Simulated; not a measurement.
Here is a calculation.

input.yaml

```yaml
crystal:
  lattice:
    - [-1.52599509, 1.52599509, 4.9079679]
    - [1.52599509, -1.52599509, 4.9079679]
    - [1.52599509, 1.52599509, -4.9079679]
  atoms:
    - { symbol: Rh, position: [-0.009663, 0.000638, -0.012357] }
    - { symbol: Ti, position: [0.337601, 0.34528, 0.00066] }
    - { symbol: Ti, position: [0.658948, 0.663844, -0.008198] }
kpoints:
  mp_grid: { grid: [12, 12, 12] }
scf:
  occupations: { method: fermi_dirac, width: 0.05 }
hamiltonian:
  xc: pbesol
  pseudopotentials: { kind: all_electron, lapw: { basis_error: 0.001 } }
output:
  forces: true
  stress: true
  eigenvalues: true
  populations: true
```

Potentials or basis: all-electron LAPW, scalar-relativistic.

Launch:

```console
$ dft run input.yaml --threads 2 --pin off --max-ram 8192MiB --backend cpu --events-out ev --progress --plain --runs-dir out
```

What does it give for the band gap on the k mesh?

None (metal or under the smearing width).

Predict the pressure.

-4.4 GPa.

Forces in eV/Å, atoms in the order of the input:
```
Rh   0.037  0.099  0.124
Ti  -0.122 -0.105  0.066
Ti   0.085  0.006 -0.190
```

Timing: the PBEsol single point behind this (3 atoms in its input) needed 5.4 min (wall time) on 2 threads of Intel Xeon Platinum 8375C (Ice Lake), with a peak memory of 2.6 GiB. The host was shared, so the time is rough. The program was a development build.
